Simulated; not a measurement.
# InGaAs2: one atom moved over a plane, part 2 of 2

This session takes InGaAs2 and sets out to map the energy of atom 1 (In) over a plane.

DFT r2SCAN, scalar-relativistic, plane waves, PAW. Earlier steps stand in the parts before.

**13. At p = -0.100, q = 0.200**

input.yaml

```yaml
crystal:
  lattice:
    - [4.2250012014, 0.0, 0.0]
    - [0.0, 4.2250012014, 0.0]
    - [0.0, 0.0, 5.962148]
  atoms:
    - { symbol: In, position: [0.0, -0.0236686323, 0.5335449573] }
    - { symbol: Ga, position: [0.5, 0.5, 0.0] }
    - { symbol: As, position: [0.5, 0.0, 0.768475] }
    - { symbol: As, position: [0.0, 0.5, 0.231525] }
basis:
  ecutwfc: 250.0
kpoints:
  mp_grid: { grid: [12, 12, 8] }
hamiltonian:
  xc: r2scan
scf:
  occupations: { method: gaussian, width: 0.15 }
output:
  forces: true
  stress: true
  eigenvalues: true
```

Command:

```
$ dft run input.yaml --threads 1 --pin off --max-ram 2560MiB --backend cpu --events-out ev --progress --plain --runs-dir out
```

The program printed (excerpt; [...] marks lines left out):

```text
Warning: basis.ecutwfc = 250 eV is below the records' recommended 500 eV, and the density's cutoff is lower with it unless basis.ecutrho_ratio is high enough to keep the records' density cutoff: compare with a run at a higher cutoff
Warning: RAYON_NUM_THREADS=1 ignored (pool sized by the plan → 1); use --threads N
[...]
Pseudopotentials: kind: paw
Pseudopotential: In, paw, valence charge 13, recommended cutoff 500 eV (meta_gga), In.paw
Pseudopotential: Ga, paw, valence charge 13, recommended cutoff 500 eV (meta_gga), Ga.paw
Pseudopotential: As, paw, valence charge 15, recommended cutoff 500 eV (meta_gga), As.paw
Functional definition: r2SCAN
[...]
Crystal: 4 atoms, lattice volume = 106.428 Å³
Basis set: ecut = 250 eV, 999 PW (Γ), exchange–correlation on 96×96×128 points (64 copies of the dense FFT grid, shifted against one another)
Bands: 34, of which v1, the nominal top of the filled ones, is band 28 counted from 1 (27 counted from 0)
Symmetry: 2 space group operations
Space group: Pm (ITA 6), of the structure as read, at distance tolerance 4.7e-5 Å
k-points: 350 of 1152 (time reversal used)
[...]
SCF iter   1: F=—  HF=-19129.044297 eV  |F-HF|=—  |Δ(HF+E_count)|=         —  Δρ=8.01e-3  dr2=2.43e-2  dr2_τ=3.75e-2  ethr=1.77e-3  ⟨swp⟩=5.4  Hψ=40809  notcnv=0
[...]
SCF iter   8: F=-19128.871698 eV  HF=-19128.871698 eV  |F-HF|=8.66e-10  |Δ(HF+E_count)|=   1.72e-7  Δρ=4.47e-6  dr2=2.21e-8  dr2_τ=3.61e-10  ethr=1.79e-10  ⟨swp⟩=6.8  Hψ=39028  notcnv=0
[...]
SCF converged after 8 iterations
Free energy (F): -19128.871698 eV
[...]
E sigma→0 (E₀):  -19128.871552 eV
Entropy (-TS):   -0.000291 eV (-0.073 meV/atom)
Fermi energy:    7.386392 eV
[...]
--- Forces (eV/Å), atoms counted from 1 ---
  atom   1  In     0.00000000     0.30875871    -1.81192255
  atom   2  Ga     0.00000000     0.05359934     0.44846989
  atom   3  As     0.00000000    -0.00225970     0.90189778
  atom   4  As     0.00000000    -0.36009813     0.46155577
[...]
--- Stress (GPa, compression-positive) ---
       -0.221431       0.000000       0.000000
        0.000000      -4.006949       0.279039
        0.000000       0.279039      -2.103917
  P = ⅓ Tr σ = -2.1108 GPa (-21.108 kbar)
--- Band table (eV; the first three rows and the last of 350) ---
[...]
```

Run time: 83 s. Hardware: 1 thread of Intel Xeon at 2.70GHz, shared host; peak memory 0.77 GiB.

**14. Point p = 0.000, q = -0.100**

Edit input.yaml of step 13 so:

```diff
@@ -6,3 +6,3 @@
   atoms:
-    - { symbol: In, position: [0.0, -0.0236686323, 0.5335449573] }
+    - { symbol: In, position: [0.0, 0.0, 0.4832275214] }
     - { symbol: Ga, position: [0.5, 0.5, 0.0] }
```

Command:

```
$ dft run input.yaml --threads 1 --pin off --max-ram 2560MiB --backend cpu --events-out ev --progress --plain --runs-dir out
```

The program printed (excerpt; [...] marks lines left out):

```text
Warning: basis.ecutwfc = 250 eV is below the records' recommended 500 eV, and the density's cutoff is lower with it unless basis.ecutrho_ratio is high enough to keep the records' density cutoff: compare with a run at a higher cutoff
Warning: RAYON_NUM_THREADS=1 ignored (pool sized by the plan → 1); use --threads N
[...]
[... 5 set-up lines as earlier in the session ...]
[...]
Crystal: 4 atoms, lattice volume = 106.428 Å³
Basis set: ecut = 250 eV, 999 PW (Γ), exchange–correlation on 96×96×128 points (64 copies of the dense FFT grid, shifted against one another)
Bands: 34, of which v1, the nominal top of the filled ones, is band 28 counted from 1 (27 counted from 0)
Symmetry: 4 space group operations
Space group: Pmm2 (ITA 25), of the structure as read, at distance tolerance 4.7e-5 Å
k-points: 245 of 1152 (time reversal used)
[...]
SCF iter   1: F=—  HF=-19129.197365 eV  |F-HF|=—  |Δ(HF+E_count)|=         —  Δρ=7.98e-3  dr2=2.17e-2  dr2_τ=3.73e-2  ethr=1.77e-3  ⟨swp⟩=5.4  Hψ=28387  notcnv=0
[...]
SCF iter   8: F=-19129.024499 eV  HF=-19129.024499 eV  |F-HF|=1.19e-9  |Δ(HF+E_count)|=   1.66e-7  Δρ=4.39e-6  dr2=2.17e-8  dr2_τ=3.14e-10  ethr=1.79e-10  ⟨swp⟩=6.9  Hψ=27308  notcnv=0
[...]
SCF converged after 8 iterations
Free energy (F): -19129.024499 eV
[...]
E sigma→0 (E₀):  -19129.024346 eV
Entropy (-TS):   -0.000306 eV (-0.076 meV/atom)
Fermi energy:    7.219921 eV
[...]
--- Forces (eV/Å), atoms counted from 1 ---
  atom   1  In     0.00000000     0.00000000     0.90661110
  atom   2  Ga     0.00000000     0.00000000    -0.20284850
  atom   3  As     0.00000000     0.00000000    -0.24934561
  atom   4  As     0.00000000     0.00000000    -0.45441673
[...]
--- Stress (GPa, compression-positive) ---
       -3.899144       0.000000       0.000000
        0.000000      -2.071421       0.000000
        0.000000       0.000000      -2.481379
  P = ⅓ Tr σ = -2.8173 GPa (-28.173 kbar)
--- Band table (eV; the first three rows and the last of 245) ---
[...]
```

It took 53 s on 1 thread of Intel Xeon at 2.70GHz, shared host; peak memory 0.66 GiB.

**15. Point p = -0.100, q = -0.100**

Edit input.yaml of step 14 so:

```diff
@@ -6,3 +6,3 @@
   atoms:
-    - { symbol: In, position: [0.0, 0.0, 0.4832275214] }
+    - { symbol: In, position: [0.0, -0.0236686323, 0.4832275214] }
     - { symbol: Ga, position: [0.5, 0.5, 0.0] }
```

Command:

```
$ dft run input.yaml --threads 1 --pin off --max-ram 2560MiB --backend cpu --events-out ev --progress --plain --runs-dir out
```

The program printed (excerpt; [...] marks lines left out):

```text
Warning: basis.ecutwfc = 250 eV is below the records' recommended 500 eV, and the density's cutoff is lower with it unless basis.ecutrho_ratio is high enough to keep the records' density cutoff: compare with a run at a higher cutoff
Warning: RAYON_NUM_THREADS=1 ignored (pool sized by the plan → 1); use --threads N
[...]
[... 5 set-up lines as earlier in the session ...]
[...]
Crystal: 4 atoms, lattice volume = 106.428 Å³
Basis set: ecut = 250 eV, 999 PW (Γ), exchange–correlation on 96×96×128 points (64 copies of the dense FFT grid, shifted against one another)
Bands: 34, of which v1, the nominal top of the filled ones, is band 28 counted from 1 (27 counted from 0)
[... 2 set-up lines as earlier in the session ...]
k-points: 350 of 1152 (time reversal used)
[...]
SCF iter   1: F=—  HF=-19129.152544 eV  |F-HF|=—  |Δ(HF+E_count)|=         —  Δρ=7.99e-3  dr2=2.20e-2  dr2_τ=3.73e-2  ethr=1.77e-3  ⟨swp⟩=5.4  Hψ=40638  notcnv=0
[...]
SCF iter   8: F=-19128.979796 eV  HF=-19128.979796 eV  |F-HF|=1.19e-9  |Δ(HF+E_count)|=   1.66e-7  Δρ=4.38e-6  dr2=2.18e-8  dr2_τ=3.13e-10  ethr=1.79e-10  ⟨swp⟩=6.8  Hψ=38548  notcnv=0
[...]
SCF converged after 8 iterations
Free energy (F): -19128.979796 eV
[...]
E sigma→0 (E₀):  -19128.979638 eV
Entropy (-TS):   -0.000317 eV (-0.079 meV/atom)
Fermi energy:    7.227613 eV
[...]
--- Forces (eV/Å), atoms counted from 1 ---
  atom   1  In     0.00000000     0.90029068     1.07635950
  atom   2  Ga     0.00000000     0.06927848    -0.21043787
  atom   3  As     0.00000000    -0.07854031    -0.26101687
  atom   4  As     0.00000000    -0.89103002    -0.60490402
[...]
--- Stress (GPa, compression-positive) ---
       -3.900327       0.000000       0.000000
        0.000000      -1.555749       1.513520
        0.000000       1.513520      -2.115881
  P = ⅓ Tr σ = -2.5240 GPa (-25.240 kbar)
--- Band table (eV; the first three rows and the last of 350) ---
[...]
```

Wall time 72 s (1 thread of Intel Xeon at 2.70GHz, shared host); peak memory 0.77 GiB.

**16. At p = -0.100, q = 0.100**

Edit input.yaml of step 15 so:

```diff
@@ -6,3 +6,3 @@
   atoms:
-    - { symbol: In, position: [0.0, -0.0236686323, 0.4832275214] }
+    - { symbol: In, position: [0.0, -0.0236686323, 0.5167724786] }
     - { symbol: Ga, position: [0.5, 0.5, 0.0] }
```

Command:

```
$ dft run input.yaml --threads 1 --pin off --max-ram 2560MiB --backend cpu --events-out ev --progress --plain --runs-dir out
```

The program printed (excerpt; [...] marks lines left out):

```text
Warning: basis.ecutwfc = 250 eV is below the records' recommended 500 eV, and the density's cutoff is lower with it unless basis.ecutrho_ratio is high enough to keep the records' density cutoff: compare with a run at a higher cutoff
Warning: RAYON_NUM_THREADS=1 ignored (pool sized by the plan → 1); use --threads N
[...]
[... 5 set-up lines as earlier in the session ...]
[...]
Crystal: 4 atoms, lattice volume = 106.428 Å³
Basis set: ecut = 250 eV, 999 PW (Γ), exchange–correlation on 96×96×128 points (64 copies of the dense FFT grid, shifted against one another)
Bands: 34, of which v1, the nominal top of the filled ones, is band 28 counted from 1 (27 counted from 0)
[... 2 set-up lines as earlier in the session ...]
k-points: 350 of 1152 (time reversal used)
[...]
SCF iter   1: F=—  HF=-19129.176843 eV  |F-HF|=—  |Δ(HF+E_count)|=         —  Δρ=7.98e-3  dr2=2.17e-2  dr2_τ=3.73e-2  ethr=1.77e-3  ⟨swp⟩=5.4  Hψ=40602  notcnv=0
[...]
SCF iter   8: F=-19129.004161 eV  HF=-19129.004161 eV  |F-HF|=1.20e-9  |Δ(HF+E_count)|=   1.66e-7  Δρ=4.38e-6  dr2=2.17e-8  dr2_τ=3.10e-10  ethr=1.79e-10  ⟨swp⟩=6.9  Hψ=39004  notcnv=0
[...]
SCF converged after 8 iterations
Free energy (F): -19129.004161 eV
[...]
E sigma→0 (E₀):  -19129.004011 eV
Entropy (-TS):   -0.000299 eV (-0.075 meV/atom)
Fermi energy:    7.253949 eV
[...]
--- Forces (eV/Å), atoms counted from 1 ---
  atom   1  In     0.00000000     0.41832789    -0.83852732
  atom   2  Ga     0.00000000     0.07325142     0.21692167
  atom   3  As     0.00000000    -0.03754981     0.43599813
  atom   4  As     0.00000000    -0.45403004     0.18560723
[...]
--- Stress (GPa, compression-positive) ---
       -2.110928       0.000000       0.000000
        0.000000      -3.659366       0.468165
        0.000000       0.468165      -2.320910
  P = ⅓ Tr σ = -2.6971 GPa (-26.971 kbar)
--- Band table (eV; the first three rows and the last of 350) ---
[...]
```

It took 81 s on 1 thread of Intel Xeon at 2.70GHz, shared host; peak memory 0.77 GiB.

**17. Results of the scan**

Energy above the undisturbed cell in eV/cell; points alike by symmetry are filled in, and a dash was not computed:

```
 p \ q  -0.200  -0.100  0.000  0.100  0.200
-0.200   0.432   0.227  0.126  0.133  0.246
-0.100   0.245   0.090  0.030  0.065  0.198
 0.000   0.183   0.045  0.000  0.045  0.183
 0.100   0.245   0.090  0.030  0.065  0.198
 0.200   0.432   0.227  0.126  0.133  0.246
```

Pressure in GPa:

```csv
p \ q,-0.200,-0.100,0.000,0.100,0.200
-0.200,-1.1,-1.8,-2.2,-2.4,-2.0
-0.100,-1.9,-2.5,-2.8,-2.7,-2.1
0.000,-2.1,-2.8,-3.1,-2.8,-2.1
0.100,-1.9,-2.5,-2.8,-2.7,-2.1
0.200,-1.1,-1.8,-2.2,-2.4,-2.0
```

**18. Outcome**

The summary covers parts 1 to 2.

| quantity | value |
| --- | --- |
| highest point | 0.432 eV/cell at (p, q) = (-0.200, -0.200) |
| lowest point away from the origin | 0.030 eV/cell at (-0.100, 0.000) |

The settings of these runs were drawn from a wide range and may not be converged. No computed point lies below the origin. Read as harmonic, the points at ±0.100 Å give force constants of 5.96 eV/Å² along p and 9.02 eV/Å² along q: the atom moves more easily along p. The settings are coarse, so take the values as rough.
